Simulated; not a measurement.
# FeNi (Tetrataenite): the cost of one run


### 1 Starting point

The structure is tetragonal, space group P4/mmm (No. 123). Conventional cell: a = 2.533 Å, b = 2.533 Å, c = 3.582 Å, α = 90.00°, β = 90.00°, γ = 90.00°. Fe (site symmetry 4/mmm) has 8 Ni at 2.53 Å and 4 Fe at 2.53 Å as nearest neighbours. Around Ni (site symmetry 4/mmm) lie 8 Fe at 2.53 Å and 4 Ni at 2.53 Å.

Structure file:

```
Fe Ni
1.0
     2.53300    0.00000    0.00000
     0.00000    2.53300    0.00000
     0.00000    0.00000    3.58200
Fe Ni
1 1
Direct
  0.00000 0.00000 0.00000
  0.50000 0.50000 0.50000
```

Starting moments: Fe 2.50; Ni 0.80 μB.

### 2 First run, at the start cell

Contents of input.yaml:

```yaml
crystal:
  lattice:
    - [2.533, 0.0, 0.0]
    - [0.0, 2.533, 0.0]
    - [0.0, 0.0, 3.582]
  atoms:
    - { symbol: Fe, position: [0.0, 0.0, 0.0], spin: 2.5 }
    - { symbol: Ni, position: [0.5, 0.5, 0.5], spin: 0.8 }
basis:
  ecutwfc: 420
  ecutrho_ratio: 4
kpoints:
  mp_grid: { grid: [8, 8, 6] }
hamiltonian:
  xc: pbe
scf:
  occupations: { method: gaussian, width: 0.05 }
output:
  forces: true
  stress: true
  eigenvalues: true
  populations: true
magnetization:
  spin_polarized: true
relax:
  f_tol: 0.03
  max_steps: 60
  cell: { stress_tol: 0.3 }
```

The run is started by

```sh
$ dft run input.yaml --threads 1 --pin off --max-ram 2560MiB --backend cpu --events-out ev --progress --plain --runs-dir out
```

What time and memory should one allow on 1 thread of AMD EPYC 7B13 (Zen 3), shared host?

About 16 s, with a peak of 0.42 GiB.
